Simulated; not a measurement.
# C9H19NOSiZr: single points with varied inputs

How do the results and run time of C9H19NOSiZr respond when the settings are drawn wide?

The runs use an electronic-structure code, Gaussian basis; the settings change from run to run.

## Step 1: The geometry

The structure was relaxed beforehand with PBE0-D4 in a triple-zeta def2 set. Zr takes a core potential in def2 sets; no spin-orbit term is included.

32 atoms, charge 0, spin multiplicity 1.

Atoms are counted from 1 here; the program's logs count them from 0.

Bond lengths: C1–O2 1.387 Å, C1–H14 1.095 Å, C1–H15 1.096 Å, C1–H16 1.097 Å, O2–Zr3 1.921 Å, Zr3–C4 2.257 Å, Zr3–N5 2.044 Å, Zr3–C8 2.599 Å, Zr3–C9 2.583 Å, Zr3–C10 2.530 Å, Zr3–C11 2.503 Å, Zr3–C13 2.539 Å, C4–H17 1.095 Å, C4–H18 1.098 Å, C4–H19 1.096 Å, N5–C6 1.441 Å, N5–C7 1.441 Å, C6–H20 1.100 Å and more. Angles: O2–C1–H14 110.5°, O2–C1–H15 110.6°, O2–C1–H16 111.3°, H14–C1–H15 108.1°, H14–C1–H16 108.2°, H15–C1–H16 108.1°, C1–O2–Zr3 158.8°, O2–Zr3–C4 105.3°, O2–Zr3–N5 105.5°, O2–Zr3–C8 95.2°, O2–Zr3–C9 125.6°, O2–Zr3–C10 141.7°, O2–Zr3–C11 113.8°, O2–Zr3–C13 88.4°, C4–Zr3–N5 102.5°, C4–Zr3–C8 95.9°, C4–Zr3–C9 79.9°, C4–Zr3–C10 99.0° and more.

As a file:

```mol
C9H19NOSiZr
  3D, bonds by distance, orders not assigned

 32 36  0  0  0  0  0  0  0  0999 V2000
   -1.4396   -0.9736    3.0558 C   0  0
   -1.3033   -0.5322    1.7479 O   0  0
   -0.5889   -0.3944   -0.0305 Zr  0  0
   -2.2188   -1.1655   -1.3874 C   0  0
   -0.5655    1.6050   -0.4567 N   0  0
   -0.7051    2.6826    0.4898 C   0  0
   -0.3333    2.0844   -1.7958 C   0  0
    0.7451   -2.6220    0.0805 C   0  0
    0.7036   -2.2494   -1.2796 C   0  0
    1.4222   -1.0473   -1.4194 C   0  0
    1.8994   -0.6435   -0.1433 C   0  0
    2.8678    0.8902    0.2391 Si  0  0
    1.4702   -1.6410    0.7767 C   0  0
   -2.4221   -1.4346    3.2046 H   0  0
   -1.3462   -0.1360    3.7564 H   0  0
   -0.6721   -1.7162    3.3073 H   0  0
   -2.4459   -2.2286   -1.2553 H   0  0
   -3.1301   -0.5997   -1.1551 H   0  0
   -2.0007   -1.0086   -2.4504 H   0  0
   -1.5438    3.3425    0.2235 H   0  0
    0.1998    3.3079    0.5343 H   0  0
   -0.8933    2.2936    1.4930 H   0  0
   -0.2348    1.2532   -2.5014 H   0  0
    0.5807    2.6932   -1.8667 H   0  0
   -1.1714    2.7030   -2.1485 H   0  0
    0.2687   -3.4895    0.5154 H   0  0
    0.2087   -2.7906   -2.0717 H   0  0
    1.5704   -0.5038   -2.3427 H   0  0
    4.3095    0.5791    0.4419 H   0  0
    2.3637    1.5258    1.4862 H   0  0
    2.7501    1.8473   -0.8904 H   0  0
    1.6551   -1.6312    1.8423 H   0  0
  1  2  8  0
  2  3  8  0
  3  4  8  0
  3  5  8  0
  5  6  8  0
  5  7  8  0
  3  8  8  0
  8  9  8  0
  9 10  8  0
 10 11  8  0
 11 12  8  0
 11 13  8  0
  1 14  8  0
  1 15  8  0
  1 16  8  0
  4 17  8  0
  4 18  8  0
  4 19  8  0
  6 20  8  0
  6 21  8  0
  6 22  8  0
  7 23  8  0
  7 24  8  0
  7 25  8  0
  8 26  8  0
  9 27  8  0
 10 28  8  0
 12 29  8  0
 12 30  8  0
 12 31  8  0
 13 32  8  0
  3  9  8  0
  3 10  8  0
  3 11  8  0
  3 13  8  0
  8 13  8  0
M  END
```

## Step 2: SPW92/ANO-RCC-VTZP

This run has the search for lower states set to light.

The input, in.yaml:

```yaml
crystal:
  periodic: [false, false, false]
  atoms:
    - {symbol: C, position_ang: [-1.439637, -0.973626, 3.055850]}
    - {symbol: O, position_ang: [-1.303273, -0.532208, 1.747940]}
    - {symbol: Zr, position_ang: [-0.588915, -0.394388, -0.030456]}
    - {symbol: C, position_ang: [-2.218813, -1.165509, -1.387442]}
    - {symbol: N, position_ang: [-0.565547, 1.604998, -0.456712]}
    - {symbol: C, position_ang: [-0.705101, 2.682632, 0.489787]}
    - {symbol: C, position_ang: [-0.333346, 2.084384, -1.795832]}
    - {symbol: C, position_ang: [0.745121, -2.622046, 0.080492]}
    - {symbol: C, position_ang: [0.703579, -2.249353, -1.279616]}
    - {symbol: C, position_ang: [1.422228, -1.047341, -1.419412]}
    - {symbol: C, position_ang: [1.899441, -0.643508, -0.143275]}
    - {symbol: Si, position_ang: [2.867760, 0.890229, 0.239102]}
    - {symbol: C, position_ang: [1.470227, -1.640994, 0.776712]}
    - {symbol: H, position_ang: [-2.422078, -1.434552, 3.204641]}
    - {symbol: H, position_ang: [-1.346180, -0.136000, 3.756402]}
    - {symbol: H, position_ang: [-0.672053, -1.716217, 3.307346]}
    - {symbol: H, position_ang: [-2.445935, -2.228588, -1.255297]}
    - {symbol: H, position_ang: [-3.130136, -0.599694, -1.155119]}
    - {symbol: H, position_ang: [-2.000667, -1.008579, -2.450387]}
    - {symbol: H, position_ang: [-1.543827, 3.342532, 0.223496]}
    - {symbol: H, position_ang: [0.199779, 3.307866, 0.534289]}
    - {symbol: H, position_ang: [-0.893326, 2.293558, 1.492990]}
    - {symbol: H, position_ang: [-0.234839, 1.253151, -2.501412]}
    - {symbol: H, position_ang: [0.580686, 2.693171, -1.866719]}
    - {symbol: H, position_ang: [-1.171353, 2.702973, -2.148487]}
    - {symbol: H, position_ang: [0.268732, -3.489485, 0.515428]}
    - {symbol: H, position_ang: [0.208669, -2.790613, -2.071665]}
    - {symbol: H, position_ang: [1.570417, -0.503838, -2.342685]}
    - {symbol: H, position_ang: [4.309543, 0.579076, 0.441949]}
    - {symbol: H, position_ang: [2.363686, 1.525807, 1.486193]}
    - {symbol: H, position_ang: [2.750125, 1.847338, -0.890441]}
    - {symbol: H, position_ang: [1.655051, -1.631177, 1.842348]}
basis:
  gaussian: {orbitals: ANO-RCC-VTZP}
hamiltonian: {xc: {name: SPW92}}
scf: {lower_state_search: light}
output: {forces: true}
```

The run is started by

```bash
> dft run in.yaml --threads 10 --pin off --events-out ev --progress --plain --max-ram 110592MiB --backend cuda --devices 0, --max-vram 75GiB
```

What it wrote, cut to the lines that bear on the results:

```text
Functional definition: SPW92
  name "SPW92"
  cite "Dirac, Proc. Camb. Phil. Soc. 26, 376 (1930) doi:10.1017/S0305004100016108"
  cite "Slater, Phys. Rev. 81, 385 (1951) doi:10.1103/PhysRev.81.385"
  cite "Perdew & Wang, Phys. Rev. B 45, 13244 (1992) doi:10.1103/PhysRevB.45.13244"
[...]
4359 factors; their error is unknown
[...]
mean field -118735.62749808 eV, -4363.4538286554 hartree, gradient 1.6e-5 eV, S^2 0.000000; 0 other end points of the search recorded, 0 dependent functions left out
[...]
reference -118735.62761949 eV, -4363.4538331172 hartree; 71, 71 occupied and 627, 627 virtual orbitals, 4359 factors
Total energy: -118735.62761949 eV, -4363.4538331172 hartree
Relativity: scalar
Atom 0 at    -1.439637    -0.973626     3.055850 Å, force     0.046517     0.151818    -0.427699 eV/Å
Atom 1 at    -1.303273    -0.532208     1.747940 Å, force     0.121961    -0.008549    -0.219578 eV/Å
Atom 2 at    -0.588915    -0.394388    -0.030456 Å, force     0.180281    -0.061349     0.080980 eV/Å
Atom 3 at    -2.218813    -1.165509    -1.387442 Å, force     0.344196     0.139954     0.270838 eV/Å
Atom 4 at    -0.565547     1.604998    -0.456712 Å, force    -0.033745     0.061811    -0.014026 eV/Å
Atom 5 at    -0.705101     2.682632     0.489787 Å, force     0.058694    -0.446694    -0.351623 eV/Å
Atom 6 at    -0.333346     2.084384    -1.795832 Å, force    -0.057869    -0.245203     0.532708 eV/Å
[...]
Atom 16 at    -2.445935    -2.228588    -1.255297 Å, force    -0.022508    -0.251819     0.038256 eV/Å
Atom 17 at    -3.130136    -0.599694    -1.155119 Å, force    -0.182935     0.150497     0.077891 eV/Å
Atom 18 at    -2.000667    -1.008579    -2.450387 Å, force     0.081926     0.040437    -0.244464 eV/Å
Atom 19 at    -1.543827     3.342532     0.223496 Å, force    -0.219244     0.168716    -0.100470 eV/Å
Atom 20 at     0.199779     3.307866     0.534289 Å, force     0.272999     0.163449    -0.012170 eV/Å
Atom 21 at    -0.893326     2.293558     1.492990 Å, force    -0.054473    -0.135583     0.282480 eV/Å
Atom 22 at    -0.234839     1.253151    -2.501412 Å, force     0.027579    -0.266275    -0.191780 eV/Å
Atom 23 at     0.580686     2.693171    -1.866719 Å, force     0.286673     0.182281     0.017414 eV/Å
Atom 24 at    -1.171353     2.702973    -2.148487 Å, force    -0.235107     0.167901    -0.067041 eV/Å
Atom 25 at     0.268732    -3.489485     0.515428 Å, force    -0.142859    -0.255558     0.129824 eV/Å
Atom 26 at     0.208669    -2.790613    -2.071665 Å, force    -0.167257    -0.159422    -0.244132 eV/Å
Atom 27 at     1.570417    -0.503838    -2.342685 Å, force     0.045486     0.191690    -0.289209 eV/Å
Atom 28 at     4.309543     0.579076     0.441949 Å, force     0.157855    -0.024536     0.019878 eV/Å
Atom 29 at     2.363686     1.525807     1.486193 Å, force    -0.075492     0.082516     0.137433 eV/Å
Atom 30 at     2.750125     1.847338    -0.890441 Å, force    -0.055699     0.124497    -0.150221 eV/Å
Atom 31 at     1.655051    -1.631177     1.842348 Å, force     0.051707     0.011503     0.342645 eV/Å
Dipole moment:     0.015050     0.015025     0.219650 e Å
```

Run time: 13 s. Hardware: 1 × H100 with 10 threads of AMD EPYC 7R13, shared host; peak host memory 2.3 GiB.

Largest force 0.589 eV/Å, dipole 1.06 D.

## Step 3: wB97X/x2c-TZVPPall

Changes to in.yaml since step 2:

```diff
@@ -36,5 +36,3 @@
 basis:
-  gaussian: {orbitals: ANO-RCC-VTZP}
-hamiltonian: {xc: {name: SPW92}}
-scf: {lower_state_search: light}
-output: {forces: true}
+  gaussian: {orbitals: x2c-TZVPPall}
+hamiltonian: {xc: {name: wB97X}}
```

Launched as before.

What it wrote, cut to the lines that bear on the results:

```text
Functional definition: wB97X
  name "wB97X"
  cite "Chai & Head-Gordon, J. Chem. Phys. 128, 084106 (2008) doi:10.1063/1.2834918"
  cite "Becke, J. Chem. Phys. 107, 8554 (1997) doi:10.1063/1.475007"
[...]
  # The coefficients of nought are those of the uniform gas.
[...]
      + exact_x_lr(omega)
[...]
      + integral(e_c_pw_opposite_spin*poly(b97_u_opposite, 1, cos1, cos2, cos3, cos4))
3936 factors; their error is unknown
939 factors; integrals over basis functions are off by at most 7.6e-6 eV
[...]
mean field -119005.69764840 eV, -4373.3787236195 hartree, gradient 5.9e-5 eV, S^2 0.000000; 0 other end points of the search recorded, 0 dependent functions left out
reference -119005.69758532 eV, -4373.3787213016 hartree; 71, 71 occupied and 657, 657 virtual orbitals, 3936 factors
Total energy: -119005.69758532 eV, -4373.3787213016 hartree
Relativity: scalar
```

Wall time 5.5 s (1 × H100 with 10 threads of AMD EPYC 7R13, shared host).

## Step 4: PBE0/cc-pVTZ-DK

Changes to in.yaml since step 3:

```diff
@@ -36,3 +36,4 @@
 basis:
-  gaussian: {orbitals: x2c-TZVPPall}
-hamiltonian: {xc: {name: wB97X}}
+  gaussian: {orbitals: cc-pVTZ-DK}
+hamiltonian: {xc: {name: PBE0}}
+output: {forces: true}
```

The command is unchanged.

What it wrote:

```text
Functional definition: PBE0
  name "PBE0"
  cite "Adamo & Barone, J. Chem. Phys. 110, 6158 (1999) doi:10.1063/1.478522"
  cite "Perdew, Burke & Ernzerhof, Phys. Rev. Lett. 77, 3865 (1996) doi:10.1103/PhysRevLett.77.3865"
  parent pbe
  parameter a = 0.25
  parameter kappa = 0.804
  parameter beta = 0.06672455060314922
  exchange = (1 - a)*pbe_x(kappa = kappa, mu = beta*pi^2/3) + a*exact_x
  correlation = pbe_c(beta = beta)
4016 factors; their error is unknown
mean field evaluation 1: about -118949.0780 eV, gradient 1.1e2 eV
mean field evaluation 2: about -118897.7865 eV, gradient 1.9e2 eV
mean field evaluation 4: about -118976.2111 eV, gradient 1.3e1 eV
mean field evaluation 8: about -118976.5784 eV, gradient 4.7e-1 eV
mean field evaluation 16: about -118976.8096 eV, gradient 7.2e-3 eV
mean field -118976.80960286 eV, -4372.3171075272 hartree, gradient 4.6e-5 eV, S^2 0.000000; 0 other end points of the search recorded, 0 dependent functions left out
the calculation of the forces begins
reference -118976.80966898 eV, -4372.3171099569 hartree; 71, 71 occupied and 636, 636 virtual orbitals, 4016 factors
Total energy: -118976.80966898 eV, -4372.3171099569 hartree
Relativity: scalar
Atom 0 at    -1.439637    -0.973626     3.055850 Å, force    -0.017179    -0.016739     0.074979 eV/Å
Atom 1 at    -1.303273    -0.532208     1.747940 Å, force     0.018639     0.013489    -0.093804 eV/Å
Atom 2 at    -0.588915    -0.394388    -0.030456 Å, force    -0.018130    -0.002618     0.060798 eV/Å
Atom 3 at    -2.218813    -1.165509    -1.387442 Å, force    -0.045252    -0.015159    -0.021716 eV/Å
Atom 4 at    -0.565547     1.604998    -0.456712 Å, force    -0.013911    -0.043444     0.012951 eV/Å
Atom 5 at    -0.705101     2.682632     0.489787 Å, force    -0.017168     0.061423     0.028335 eV/Å
Atom 6 at    -0.333346     2.084384    -1.795832 Å, force    -0.000631     0.043366    -0.054847 eV/Å
Atom 7 at     0.745121    -2.622046     0.080492 Å, force    -0.002618    -0.013056     0.000608 eV/Å
Atom 8 at     0.703579    -2.249353    -1.279616 Å, force     0.006469    -0.015135    -0.007715 eV/Å
Atom 9 at     1.422228    -1.047341    -1.419412 Å, force     0.007325    -0.006532    -0.008338 eV/Å
Atom 10 at     1.899441    -0.643508    -0.143275 Å, force    -0.055148    -0.115616    -0.029862 eV/Å
Atom 11 at     2.867760     0.890229     0.239102 Å, force     0.079824     0.052685     0.019497 eV/Å
Atom 12 at     1.470227    -1.640994     0.776712 Å, force     0.011692    -0.005500     0.007965 eV/Å
Atom 13 at    -2.422078    -1.434552     3.204641 Å, force     0.021419     0.010196     0.004384 eV/Å
Atom 14 at    -1.346180    -0.136000     3.756402 Å, force    -0.005991    -0.023936    -0.010408 eV/Å
Atom 15 at    -0.672053    -1.716217     3.307346 Å, force    -0.020289     0.015408     0.000629 eV/Å
Atom 16 at    -2.445935    -2.228588    -1.255297 Å, force    -0.004190     0.020287    -0.007863 eV/Å
Atom 17 at    -3.130136    -0.599694    -1.155119 Å, force     0.011614    -0.015851    -0.008450 eV/Å
Atom 18 at    -2.000667    -1.008579    -2.450387 Å, force    -0.012576    -0.007017     0.018299 eV/Å
Atom 19 at    -1.543827     3.342532     0.223496 Å, force     0.017774    -0.006707     0.008907 eV/Å
Atom 20 at     0.199779     3.307866     0.534289 Å, force    -0.022524    -0.004308     0.002091 eV/Å
Atom 21 at    -0.893326     2.293558     1.492990 Å, force    -0.000403     0.010960    -0.019739 eV/Å
Atom 22 at    -0.234839     1.253151    -2.501412 Å, force    -0.004999     0.021883     0.010315 eV/Å
Atom 23 at     0.580686     2.693171    -1.866719 Å, force    -0.021881    -0.005313    -0.005243 eV/Å
Atom 24 at    -1.171353     2.702973    -2.148487 Å, force     0.018256    -0.007212     0.002044 eV/Å
Atom 25 at     0.268732    -3.489485     0.515428 Å, force     0.014135     0.018209    -0.011882 eV/Å
Atom 26 at     0.208669    -2.790613    -2.071665 Å, force     0.014304     0.011340     0.018459 eV/Å
Atom 27 at     1.570417    -0.503838    -2.342685 Å, force     0.000555    -0.017555     0.020641 eV/Å
Atom 28 at     4.309543     0.579076     0.441949 Å, force     0.041089    -0.003768     0.005520 eV/Å
Atom 29 at     2.363686     1.525807     1.486193 Å, force    -0.004410     0.021695     0.035148 eV/Å
Atom 30 at     2.750125     1.847338    -0.890441 Å, force     0.006223     0.028077    -0.026524 eV/Å
Atom 31 at     1.655051    -1.631177     1.842348 Å, force    -0.002016    -0.003551    -0.025181 eV/Å
Dipole moment:     0.076230    -0.033923     0.193203 e Å
```

It took 5.5 s on 1 × H100 with 10 threads of AMD EPYC 7R13, shared host.

Largest force 0.132 eV/Å, dipole 1.01 D.

## Step 5: B3LYP/ANO-RCC-VTZP

Options: unrestricted orbitals, D4 dispersion, relativity set to none.

Changes to in.yaml since step 4:

```diff
@@ -36,4 +36,4 @@
 basis:
-  gaussian: {orbitals: cc-pVTZ-DK}
-hamiltonian: {xc: {name: PBE0}}
-output: {forces: true}
+  gaussian: {orbitals: ANO-RCC-VTZP}
+magnetization: {spin_polarized: true, initial_magnetization: 0}
+hamiltonian: {xc: {name: B3LYP}, dispersion: d4, pseudopotentials: {relativity: none}}
```

The command is unchanged.

What it wrote, cut to the lines that bear on the results:

```text
Functional definition: B3LYP
  name "B3LYP"
  cite "Stephens, Devlin, Chabalowski & Frisch, J. Phys. Chem. 98, 11623 (1994) doi:10.1021/j100096a001"
  cite "Becke, Phys. Rev. A 38, 3098 (1988) doi:10.1103/PhysRevA.38.3098"
  cite "Lee, Yang & Parr, Phys. Rev. B 37, 785 (1988) doi:10.1103/PhysRevB.37.785"
  cite "Vosko, Wilk & Nusair, Can. J. Phys. 58, 1200 (1980) doi:10.1139/p80-159"
[...]
4502 factors; their error is unknown
[...]
mean field -116162.10081791 eV, -4268.8784675583 hartree, gradient 1.7e-5 eV, S^2 0.000000; 0 other end points of the search recorded, 0 dependent functions left out
reference -116162.10140073 eV, -4268.8784889765 hartree; 71, 71 occupied and 627, 627 virtual orbitals, 4502 factors
WARN: the results are in doubt because the basis set is contracted for relativity, which is off
Total energy: -116163.65346131 eV, -4268.9355261507 hartree
In doubt: the basis set is contracted for relativity, which is off
```

Run time: 8 s. Hardware: 1 × H100 with 10 threads of AMD EPYC 7R13, shared host.

⟨S²⟩ 0.000. The log holds a warning on this run.

## Step 6: HF/def2-TZVP

This run has charge +1, multiplicity 2, atoms shaken by 0.03 Å.

The input, in.yaml:

```yaml
crystal:
  periodic: [false, false, false]
  atoms:
    - {symbol: C, position_ang: [-1.407392, -0.951777, 3.090198]}
    - {symbol: O, position_ang: [-1.314384, -0.508093, 1.738538]}
    - {symbol: Zr, position_ang: [-0.555887, -0.426414, -0.008190]}
    - {symbol: C, position_ang: [-2.264042, -1.141765, -1.319337]}
    - {symbol: N, position_ang: [-0.605623, 1.656743, -0.442741]}
    - {symbol: C, position_ang: [-0.731845, 2.714767, 0.479826]}
    - {symbol: C, position_ang: [-0.391715, 2.062009, -1.827342]}
    - {symbol: C, position_ang: [0.734215, -2.613676, 0.083427]}
    - {symbol: C, position_ang: [0.762099, -2.201031, -1.243341]}
    - {symbol: C, position_ang: [1.424409, -1.039250, -1.421305]}
    - {symbol: C, position_ang: [1.851205, -0.655448, -0.104189]}
    - {symbol: Si, position_ang: [2.855296, 0.845182, 0.248133]}
    - {symbol: C, position_ang: [1.467601, -1.603571, 0.735524]}
    - {symbol: H, position_ang: [-2.404717, -1.395102, 3.222236]}
    - {symbol: H, position_ang: [-1.305016, -0.167944, 3.763938]}
    - {symbol: H, position_ang: [-0.693965, -1.692897, 3.290360]}
    - {symbol: H, position_ang: [-2.459421, -2.227759, -1.231996]}
    - {symbol: H, position_ang: [-3.131506, -0.583610, -1.140166]}
    - {symbol: H, position_ang: [-2.008310, -0.921243, -2.468214]}
    - {symbol: H, position_ang: [-1.550038, 3.343126, 0.260769]}
    - {symbol: H, position_ang: [0.261557, 3.320030, 0.524804]}
    - {symbol: H, position_ang: [-0.829263, 2.281998, 1.504814]}
    - {symbol: H, position_ang: [-0.220102, 1.219266, -2.509655]}
    - {symbol: H, position_ang: [0.563674, 2.705552, -1.892883]}
    - {symbol: H, position_ang: [-1.161379, 2.644480, -2.177250]}
    - {symbol: H, position_ang: [0.314173, -3.464761, 0.522895]}
    - {symbol: H, position_ang: [0.257875, -2.809087, -2.068247]}
    - {symbol: H, position_ang: [1.565082, -0.554548, -2.284799]}
    - {symbol: H, position_ang: [4.326185, 0.573866, 0.456280]}
    - {symbol: H, position_ang: [2.402333, 1.496088, 1.513862]}
    - {symbol: H, position_ang: [2.785691, 1.827328, -0.955449]}
    - {symbol: H, position_ang: [1.651340, -1.649998, 1.856650]}
basis:
  gaussian: {orbitals: def2-TZVP}
total_charge: 1
magnetization: {spin_polarized: true, initial_magnetization: 1}
hamiltonian: {xc: {name: HF}}
```

Same command.

What it wrote:

```text
Functional definition: HF
  name "HF"
  cite "Fock, Z. Phys. 61, 126 (1930) doi:10.1007/BF01340294"
  parent pbe
  exchange = exact_x
  correlation = 0
4060 factors; their error is unknown
mean field evaluation 1: about -22205.6118 eV, gradient 5.6e1 eV
mean field evaluation 2: about -22216.4943 eV, gradient 3.5e1 eV
mean field evaluation 4: about -22221.7673 eV, gradient 3.3e0 eV
mean field evaluation 8: about -22221.8723 eV, gradient 2.3e-1 eV
mean field evaluation 16: about -22222.2624 eV, gradient 1.4e-3 eV
mean field evaluation 32: about -22219.7612 eV, gradient 4.1e0 eV
mean field evaluation 64: about -22213.0035 eV, gradient 4.3e1 eV
mean field -22222.26239968 eV, -816.6530803980 hartree, gradient 2.0e-5 eV, S^2 0.766004; 0 other end points of the search recorded, 0 dependent functions left out
reference -22222.26239968 eV, -816.6530803980 hartree; 57, 56 occupied and 475, 476 virtual orbitals, 4060 factors
Total energy: -22222.26239968 eV, -816.6530803980 hartree
```

It took 7 s on 1 × H100 with 10 threads of AMD EPYC 7R13, shared host.

⟨S²⟩ 0.766.

(Part 1 of 2 ends here.)
